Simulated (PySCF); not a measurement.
# O3Si3: levels of theory

Aim: for O3Si3, compare levels of theory; the runs are relaxation and vibrations and intensities.

Program: PySCF 2.14.0. Level of theory: relaxation, pbe, def2-tzvp, and further levels as typed in the inputs. These are calculated values, not measurements.

## (1) The starting structure

Bond lengths: Si1–O2 1.687 Å, O2–Si3 1.727 Å, Si3–O4 1.723 Å, O4–Si5 1.720 Å, Si1–O6 1.783 Å, Si5–O6 1.715 Å. Angles: Si1–O2–Si3 121.5°, O2–Si1–O6 118.4°, O2–Si3–O4 119.4°, Si3–O4–Si5 120.8°, O4–Si5–O6 119.2°, Si1–O6–Si5 120.4°.

Coordinates:

```xyz
6

Si    1.7349    0.0395   -0.0249
O     0.8475    1.4735   -0.0484
Si   -0.8785    1.4691    0.0225
O    -1.7226   -0.0325    0.0129
Si   -0.8671   -1.5244   -0.0119
O     0.8482   -1.5070    0.0006
```

## (2) Relaxation: O3Si3

The input, run.py:

```python
from pyscf import gto, dft
from pyscf.geomopt.geometric_solver import optimize
mol = gto.M(atom="mol.xyz", basis="def2-tzvp", verbose=4)
mf = dft.RKS(mol, xc="pbe").density_fit().run(conv_tol=1e-9)
m = optimize(mf, maxsteps=60)
print("optimised structure (A):")
for k in range(m.natm): print(m.atom_symbol(k), *(f"{x:.8f}" for x in m.atom_coords(unit="A")[k]))
```

On the command line:

```bash
$ python run.py
```

Standard output:

```text
|ddm|= 0.104
  HOMO = -0.212630009539291  LUMO = -0.118662257149832  gap/eV = 2.55699
cycle= 7 E= -1093.76889450396  delta_E= -2.74e-05  |g|= 0.0238  |ddm|= 0.0241
  HOMO = -0.212588384511314  LUMO = -0.118427364421054  gap/eV = 2.56225
cycle= 8 E= -1093.76900576471  delta_E= -0.000111  |g|= 0.00193  |ddm|= 0.0126
  HOMO = -0.212816598863138  LUMO = -0.118452575504935  gap/eV = 2.56778
cycle= 9 E= -1093.76900649282  delta_E= -7.28e-07  |g|= 0.000483  |ddm|= 0.0023
  HOMO = -0.21277481622912  LUMO = -0.118491106620327  gap/eV = 2.56559
cycle= 10 E= -1093.76900655125  delta_E= -5.84e-08  |g|= 0.000198  |ddm|= 0.000762
  HOMO = -0.212781119740292  LUMO = -0.118478867410493  gap/eV = 2.56609
cycle= 11 E= -1093.76900656195  delta_E= -1.07e-08  |g|= 4.77e-05  |ddm|= 0.000261
  HOMO = -0.212781620035125  LUMO = -0.118478999671328  gap/eV = 2.56611
cycle= 12 E= -1093.76900656244  delta_E= -4.86e-10  |g|= 2.7e-05  |ddm|= 9.56e-05
  HOMO = -0.212780981360806  LUMO = -0.118479891121174  gap/eV = 2.56606
Extra cycle  E= -1093.76900656151  delta_E= 9.31e-10  |g|= 5.57e-05  |ddm|= 0.000116
converged SCF energy = -1093.76900656151
Create scanner for <class 'pyscf.df.grad.rks.Gradients'>
Create scanner for <class 'pyscf.df.df_jk.DFRKS'>

Geometry optimization cycle 1
Cartesian coordinates (Angstrom)
 Atom        New coordinates             dX        dY        dZ
  Si   1.734901   0.039522  -0.024882    0.000000  0.000000  0.000000
   O   0.847472   1.473488  -0.048382    0.000000  0.000000  0.000000
  Si  -0.878476   1.469086   0.022480    0.000000 -0.000000  0.000000
   O  -1.722638  -0.032466   0.012934    0.000000  0.000000  0.000000
  Si  -0.867125  -1.524427  -0.011933    0.000000  0.000000  0.000000
   O   0.848228  -1.507041   0.000594    0.000000  0.000000  0.000000

WARN: Mole.unit (angstrom) is changed to Bohr

New geometry
   1 Si     1.734901000000   0.039522000000  -0.024882000000 AA    3.278487743234   0.074685755895  -0.047020165431 Bohr
   2 O      0.847472000000   1.473488000000  -0.048382000000 AA    1.601489978237   2.784488767833  -0.091428729359 Bohr
   3 Si    -0.878476000000   1.469086000000   0.022480000000 AA   -1.660079047003   2.776170193433   0.042481043280 Bohr
   4 O     -1.722638000000  -0.032466000000   0.012934000000 AA   -3.255314031769  -0.061351848360   0.024441717695 Bohr
   5 Si    -0.867125000000  -1.524427000000  -0.011933000000 AA   -1.638628765763  -2.880749526892  -0.022550101844 Bohr
   6 O      0.848228000000  -1.507041000000   0.000594000000 AA    1.602918611188  -2.847894748491   0.001122497318 Bohr

******** <class 'pyscf.scf.hf.DFRKS_Scanner'> ********
method = DFRKS_Scanner
initial guess = minao
damping factor = 0
level_shift factor = 0
DIIS = <class 'pyscf.scf.diis.CDIIS'>
diis_start_cycle = 1
diis_space = 8
diis_damp = 0
SCF conv_tol = 1e-09
SCF conv_tol_grad = None
SCF max_cycles = 50
direct_scf = False
XC library pyscf.dft.libxc version 7.0.0
    S. Lehtola, C. Steigemann, M. J.T. Oliveira, and M. A.L. Marques.,  SoftwareX 7, 1–5 (2018)
XC functionals = pbe
    J. P. Perdew, K. Burke, and M. Ernzerhof.,  Phys. Rev. Lett. 77, 3865 (1996)
    J. P. Perdew, K. Burke, and M. Ernzerhof.,  Phys. Rev. Lett. 78, 1396 (1997)
    J. P. Perdew, K. Burke, and M. Ernzerhof.,  Phys. Rev. Lett. 77, 3865 (1996)
    J. P. Perdew, K. Burke, and M. Ernzerhof.,  Phys. Rev. Lett. 78, 1396 (1997)
radial grids:
    Treutler-Ahlrichs [JCP 102, 346 (1995); DOI:10.1063/1.469408] (M4) radial grids

becke partition: Becke, JCP 88, 2547 (1988); DOI:10.1063/1.454033
pruning grids: <function nwchem_prune at 0xe910b4d24220>
grids dens level: 3
symmetrized grids: False
atomic radii adjust function: <function treutler_atomic_radii_adjust at 0xe910b4d24860>
small_rho_cutoff = 0
Set gradient conv threshold to 3.16228e-05
tot grids = 99792
init E= -1093.76900656151
  HOMO = -0.212782004047938  LUMO = -0.118478695680754  gap/eV = 2.56612
cycle= 1 E= -1093.76900655732  delta_E= 4.19e-09  |g|= 0.000119  |ddm|= 0.000239
  HOMO = -0.212780640268634  LUMO = -0.118480603361894  gap/eV = 2.56603
cycle= 2 E= -1093.76900653761  delta_E= 1.97e-08  |g|= 0.000265  |ddm|= 0.0005
  HOMO = -0.212781249199311  LUMO = -0.118479515213672  gap/eV = 2.56608
cycle= 3 E= -1093.76900656238  delta_E= -2.48e-08  |g|= 4.09e-05  |ddm|= 0.000326
  HOMO = -0.21278127182078  LUMO = -0.118479474498268  gap/eV = 2.56608
cycle= 4 E= -1093.76900656272  delta_E= -3.45e-10  |g|= 2.67e-06  |ddm|= 2.53e-05
  HOMO = -0.212781649683749  LUMO = -0.118479328855838  gap/eV = 2.56610
Extra cycle  E= -1093.76900656272  delta_E= 9.09e-13  |g|= 6.81e-06  |ddm|= 6.89e-06
converged SCF energy = -1093.76900656272

******** <class 'pyscf.grad.rhf.Gradients_Scanner'> for <class 'pyscf.scf.hf.DFRKS_Scanner'> ********
unit = Eh/Bohr
grid_response = False
--------------- DFRKS_Scanner gradients ---------------
         x                y                z
0 Si    -0.0294079040     0.0219275568     0.0000926030
1 O     0.0260050855     0.0308186634    -0.0006986434
2 Si     0.0205560795    -0.0269658583    -0.0006755842
3 O    -0.0457165301    -0.0054515734     0.0005627729
4 Si     0.0122055517     0.0314990560     0.0003665190
5 O     0.0161207479    -0.0518953036     0.0003798758
----------------------------------------------
cycle 1: E = -1093.76900656  dE = -1093.77  norm(grad) = 0.10167

Geometry optimization cycle 2
Cartesian coordinates (Angstrom)
 Atom        New coordinates             dX        dY        dZ
  Si   1.787229   0.020229  -0.025627    0.052328 -0.019293 -0.000745
   O   0.799660   1.395789  -0.049969   -0.047812 -0.077699 -0.001587
  Si  -0.914040   1.525433   0.026785   -0.035564  0.056347  0.004305
   O  -1.629924  -0.025555   0.011629    0.092714  0.006911 -0.001305
  Si  -0.880912  -1.569467  -0.016718   -0.013787 -0.045040 -0.004785
   O   0.815397  -1.423983   0.002963   -0.032831  0.083058  0.002369
New geometry
   1 Si     1.787228959391   0.020228531043  -0.025627077766 AA    3.377373255141   0.038226383574  -0.048428158350 Bohr
   2 O      0.799660261627   1.395788818013  -0.049968712234 AA    1.511138887174   2.637658593775  -0.094427180920 Bohr
   3 Si    -0.914040294542   1.525433348080   0.026784594508 AA   -1.727285823502   2.882651249149   0.050615547978 Bohr
   4 O     -1.629923717515  -0.025555290228   0.011628707051 AA   -3.080109430037  -0.048292499565   0.021975071508 Bohr
   5 Si    -0.880912200798  -1.569466710506  -0.016718474622 AA   -1.664682799296  -2.965862244479  -0.031593338256 Bohr
   6 O      0.815396847746  -1.423982952175   0.002962945394 AA    1.540876725074  -2.690937785661   0.005599155316 Bohr

******** <class 'pyscf.scf.hf.DFRKS_Scanner'> ********
method = DFRKS_Scanner
initial guess = minao
damping factor = 0
level_shift factor = 0
DIIS = <class 'pyscf.scf.diis.CDIIS'>
diis_start_cycle = 1
diis_space = 8
diis_damp = 0
SCF conv_tol = 1e-09
SCF conv_tol_grad = None
SCF max_cycles = 50
direct_scf = False
XC library pyscf.dft.libxc version 7.0.0
    S. Lehtola, C. Steigemann, M. J.T. Oliveira, and M. A.L. Marques.,  SoftwareX 7, 1–5 (2018)
XC functionals = pbe
    J. P. Perdew, K. Burke, and M. Ernzerhof.,  Phys. Rev. Lett. 77, 3865 (1996)
    J. P. Perdew, K. Burke, and M. Ernzerhof.,  Phys. Rev. Lett. 78, 1396 (1997)
    J. P. Perdew, K. Burke, and M. Ernzerhof.,  Phys. Rev. Lett. 77, 3865 (1996)
    J. P. Perdew, K. Burke, and M. Ernzerhof.,  Phys. Rev. Lett. 78, 1396 (1997)
radial grids:
    Treutler-Ahlrichs [JCP 102, 346 (1995); DOI:10.1063/1.469408] (M4) radial grids

becke partition: Becke, JCP 88, 2547 (1988); DOI:10.1063/1.454033
pruning grids: <function nwchem_prune at 0xe910b4d24220>
grids dens level: 3
symmetrized grids: False
atomic radii adjust function: <function treutler_atomic_radii_adjust at 0xe910b4d24860>
small_rho_cutoff = 0
Set gradient conv threshold to 3.16228e-05
tot grids = 99792
init E= -1093.78838557583
  HOMO = -0.213105267281601  LUMO = -0.110624161412676  gap/eV = 2.78865
cycle= 1 E= -1093.79442910098  delta_E= -0.00604  |g|= 0.0752  |ddm|= 0.297
[... 749 lines left out ...]
  HOMO = -0.222358382749842  LUMO = -0.109842982487765  gap/eV = 3.06170
cycle= 6 E= -1093.80500015494  delta_E= -5.35e-10  |g|= 1.34e-05  |ddm|= 5.62e-05
  HOMO = -0.222359071967188  LUMO = -0.109843467298887  gap/eV = 3.06171
Extra cycle  E= -1093.8050001548  delta_E= 1.47e-10  |g|= 2.81e-05  |ddm|= 3.71e-05
converged SCF energy = -1093.8050001548

******** <class 'pyscf.grad.rhf.Gradients_Scanner'> for <class 'pyscf.scf.hf.DFRKS_Scanner'> ********
unit = Eh/Bohr
grid_response = False
--------------- DFRKS_Scanner gradients ---------------
         x                y                z
0 Si     0.0000858838     0.0000926263    -0.0000489885
1 O     0.0001540350    -0.0000084978     0.0001009363
2 Si    -0.0001231690     0.0000063492    -0.0000927057
3 O    -0.0000569503     0.0001982625     0.0000135757
4 Si     0.0001167342    -0.0001286359     0.0000227440
5 O    -0.0000205674    -0.0001381344    -0.0000507377
----------------------------------------------
cycle 11: E = -1093.80500015  dE = 5.78728e-07  norm(grad) = 0.000414311

Geometry optimization cycle 12
Cartesian coordinates (Angstrom)
 Atom        New coordinates             dX        dY        dZ
  Si   1.758685   0.001509  -0.018778   -0.010830 -0.000862  0.004072
   O   0.692428   1.308809  -0.004166   -0.010491 -0.001663  0.002906
  Si  -0.980019   1.542723  -0.000616   -0.010819 -0.001628  0.002063
   O  -1.579339  -0.034309   0.021551   -0.010432 -0.001101  0.002648
  Si  -0.945036  -1.599507   0.031338   -0.010391 -0.001370  0.005439
   O   0.720149  -1.330181  -0.004016   -0.011130 -0.001087  0.003254
New geometry
   1 Si     1.758684707326   0.001508958177  -0.018778000059 AA    3.323432436307   0.002851517688  -0.035485277278 Bohr
   2 O      0.692428003794   1.308808902444  -0.004165984865 AA    1.308499288150   2.473290375013  -0.007872570433 Bohr
   3 Si    -0.980018998053   1.542722750604  -0.000615510694 AA   -1.851967503191   2.915323484777  -0.001163146639 Bohr
   4 O     -1.579339064183  -0.034308955799   0.021550800215 AA   -2.984518289133  -0.064834530080   0.040725110172 Bohr
   5 Si    -0.945036111966  -1.599507230829   0.031338465434 AA   -1.785859429439  -3.022630600528   0.059221116834 Bohr
   6 O      0.720148935384  -1.330181036751  -0.004015626580 AA    1.360884256772  -2.513677855549  -0.007588434455 Bohr

******** <class 'pyscf.scf.hf.DFRKS_Scanner'> ********
method = DFRKS_Scanner
initial guess = minao
damping factor = 0
level_shift factor = 0
DIIS = <class 'pyscf.scf.diis.CDIIS'>
diis_start_cycle = 1
diis_space = 8
diis_damp = 0
SCF conv_tol = 1e-09
SCF conv_tol_grad = None
SCF max_cycles = 50
direct_scf = False
XC library pyscf.dft.libxc version 7.0.0
    S. Lehtola, C. Steigemann, M. J.T. Oliveira, and M. A.L. Marques.,  SoftwareX 7, 1–5 (2018)
XC functionals = pbe
    J. P. Perdew, K. Burke, and M. Ernzerhof.,  Phys. Rev. Lett. 77, 3865 (1996)
    J. P. Perdew, K. Burke, and M. Ernzerhof.,  Phys. Rev. Lett. 78, 1396 (1997)
    J. P. Perdew, K. Burke, and M. Ernzerhof.,  Phys. Rev. Lett. 77, 3865 (1996)
    J. P. Perdew, K. Burke, and M. Ernzerhof.,  Phys. Rev. Lett. 78, 1396 (1997)
radial grids:
    Treutler-Ahlrichs [JCP 102, 346 (1995); DOI:10.1063/1.469408] (M4) radial grids

becke partition: Becke, JCP 88, 2547 (1988); DOI:10.1063/1.454033
pruning grids: <function nwchem_prune at 0xe910b4d24220>
grids dens level: 3
symmetrized grids: False
atomic radii adjust function: <function treutler_atomic_radii_adjust at 0xe910b4d24860>
small_rho_cutoff = 0
Set gradient conv threshold to 3.16228e-05
tot grids = 99792
init E= -1093.80518248592
  HOMO = -0.222264261133697  LUMO = -0.109725600199067  gap/eV = 3.06233
cycle= 1 E= -1093.804998884  delta_E= 0.000184  |g|= 0.000998  |ddm|= 0.00505
  HOMO = -0.22237044743833  LUMO = -0.109857821154073  gap/eV = 3.06162
cycle= 2 E= -1093.80499816472  delta_E= 7.19e-07  |g|= 0.00183  |ddm|= 0.0033
  HOMO = -0.222353340600013  LUMO = -0.109830359289426  gap/eV = 3.06191
cycle= 3 E= -1093.80499921132  delta_E= -1.05e-06  |g|= 0.000378  |ddm|= 0.002
  HOMO = -0.222351401470086  LUMO = -0.109826675371005  gap/eV = 3.06195
cycle= 4 E= -1093.80499923599  delta_E= -2.47e-08  |g|= 0.000137  |ddm|= 0.000303
  HOMO = -0.222351157579426  LUMO = -0.109824437572074  gap/eV = 3.06201
cycle= 5 E= -1093.80499923999  delta_E= -4.01e-09  |g|= 3.95e-05  |ddm|= 0.00012
  HOMO = -0.222349982776719  LUMO = -0.109823992924156  gap/eV = 3.06199
cycle= 6 E= -1093.8049992403  delta_E= -3.06e-10  |g|= 1.78e-05  |ddm|= 3.56e-05
  HOMO = -0.222351148964951  LUMO = -0.109824716517399  gap/eV = 3.06200
Extra cycle  E= -1093.80499923998  delta_E= 3.17e-10  |g|= 4.32e-05  |ddm|= 4.07e-05
converged SCF energy = -1093.80499923998

******** <class 'pyscf.grad.rhf.Gradients_Scanner'> for <class 'pyscf.scf.hf.DFRKS_Scanner'> ********
unit = Eh/Bohr
grid_response = False
--------------- DFRKS_Scanner gradients ---------------
         x                y                z
0 Si    -0.0000421741     0.0003481733    -0.0000226391
1 O     0.0003548714    -0.0002457393     0.0000821304
2 Si    -0.0002207178    -0.0001528066    -0.0000711276
3 O     0.0000307157     0.0003792605    -0.0000145183
4 Si     0.0002891440    -0.0001404785     0.0000514776
5 O    -0.0002561894    -0.0001659765    -0.0000780565
----------------------------------------------
cycle 12: E = -1093.80499924  dE = 9.14815e-07  norm(grad) = 0.000862533

Geometry optimization cycle 13
Cartesian coordinates (Angstrom)
 Atom        New coordinates             dX        dY        dZ
  Si   1.756416   0.001113  -0.017846   -0.002269 -0.000396  0.000932
   O   0.690129   1.308530  -0.004091   -0.002299 -0.000279  0.000075
  Si  -0.982082   1.542385   0.000423   -0.002063 -0.000338  0.001038
   O  -1.581460  -0.034773   0.022231   -0.002121 -0.000464  0.000681
  Si  -0.947417  -1.599759   0.031814   -0.002381 -0.000252  0.000476
   O   0.717848  -1.330248  -0.002727   -0.002301 -0.000067  0.001288
New geometry
   1 Si     1.756416114962   0.001112852912  -0.017846249379 AA    3.319145418050   0.002102987221  -0.033724523677 Bohr
   2 O      0.690129127568   1.308529955826  -0.004090735025 AA    1.304155041688   2.472763242300  -0.007730368845 Bohr
   3 Si    -0.982082200615   1.542385244969   0.000422744838 AA   -1.855866390973   2.914685691561   0.000798871965 Bohr
   4 O     -1.581460059751  -0.034772547521   0.022231312947 AA   -2.988526389867  -0.065710591468   0.042011092860 Bohr
   5 Si    -0.947416957603  -1.599758875602   0.031814096776 AA   -1.790358575639  -3.023106140231   0.060119929806 Bohr
   6 O      0.717848093314  -1.330248063854  -0.002727139756 AA    1.356536295404  -2.513804518417  -0.005153547242 Bohr

******** <class 'pyscf.scf.hf.DFRKS_Scanner'> ********
method = DFRKS_Scanner
initial guess = minao
damping factor = 0
level_shift factor = 0
DIIS = <class 'pyscf.scf.diis.CDIIS'>
diis_start_cycle = 1
diis_space = 8
diis_damp = 0
SCF conv_tol = 1e-09
SCF conv_tol_grad = None
SCF max_cycles = 50
direct_scf = False
XC library pyscf.dft.libxc version 7.0.0
    S. Lehtola, C. Steigemann, M. J.T. Oliveira, and M. A.L. Marques.,  SoftwareX 7, 1–5 (2018)
XC functionals = pbe
    J. P. Perdew, K. Burke, and M. Ernzerhof.,  Phys. Rev. Lett. 77, 3865 (1996)
    J. P. Perdew, K. Burke, and M. Ernzerhof.,  Phys. Rev. Lett. 78, 1396 (1997)
    J. P. Perdew, K. Burke, and M. Ernzerhof.,  Phys. Rev. Lett. 77, 3865 (1996)
    J. P. Perdew, K. Burke, and M. Ernzerhof.,  Phys. Rev. Lett. 78, 1396 (1997)
radial grids:
    Treutler-Ahlrichs [JCP 102, 346 (1995); DOI:10.1063/1.469408] (M4) radial grids

becke partition: Becke, JCP 88, 2547 (1988); DOI:10.1063/1.454033
pruning grids: <function nwchem_prune at 0xe910b4d24220>
grids dens level: 3
symmetrized grids: False
atomic radii adjust function: <function treutler_atomic_radii_adjust at 0xe910b4d24860>
small_rho_cutoff = 0
Set gradient conv threshold to 3.16228e-05
tot grids = 99792
init E= -1093.80507023008
  HOMO = -0.222311153491216  LUMO = -0.109782014319547  gap/eV = 3.06207
cycle= 1 E= -1093.80499978634  delta_E= 7.04e-05  |g|= 0.000335  |ddm|= 0.00189
  HOMO = -0.222362174028664  LUMO = -0.109832956961999  gap/eV = 3.06208
cycle= 2 E= -1093.80499972418  delta_E= 6.22e-08  |g|= 0.00061  |ddm|= 0.000978
  HOMO = -0.222347000545576  LUMO = -0.109821750384875  gap/eV = 3.06197
cycle= 3 E= -1093.8049998196  delta_E= -9.54e-08  |g|= 0.000135  |ddm|= 0.000533
  HOMO = -0.222348101496802  LUMO = -0.109820561840974  gap/eV = 3.06203
cycle= 4 E= -1093.80499982328  delta_E= -3.68e-09  |g|= 2.88e-05  |ddm|= 0.000121
  HOMO = -0.222347249240521  LUMO = -0.109819836381024  gap/eV = 3.06203
cycle= 5 E= -1093.80499982348  delta_E= -2e-10  |g|= 1.37e-05  |ddm|= 3.49e-05
  HOMO = -0.222347444917417  LUMO = -0.109819751034509  gap/eV = 3.06203
Extra cycle  E= -1093.80499982324  delta_E= 2.43e-10  |g|= 3.76e-05  |ddm|= 2.98e-05
converged SCF energy = -1093.80499982324

******** <class 'pyscf.grad.rhf.Gradients_Scanner'> for <class 'pyscf.scf.hf.DFRKS_Scanner'> ********
unit = Eh/Bohr
grid_response = False
--------------- DFRKS_Scanner gradients ---------------
         x                y                z
0 Si    -0.0000662664     0.0002926511    -0.0000180111
1 O     0.0002798615    -0.0002334574     0.0000741416
2 Si    -0.0001418115    -0.0001470458    -0.0000640262
3 O     0.0000729998     0.0002709933    -0.0000171771
4 Si     0.0002350940    -0.0000710719     0.0000515716
5 O    -0.0002237260    -0.0000899618    -0.0000787199
----------------------------------------------
cycle 13: E = -1093.80499982  dE = -5.83255e-07  norm(grad) = 0.000693469
optimised structure (A):
Si 1.75641611 0.00111285 -0.01784625
O 0.69012913 1.30852996 -0.00409074
Si -0.98208220 1.54238524 0.00042274
O -1.58146006 -0.03477255 0.02223131
Si -0.94741696 -1.59975888 0.03181410
O 0.71784809 -1.33024806 -0.00272714
```

Wall time 5.6 min (2 threads of Arm Neoverse V1, shared host).

[end of part 1 of 4]
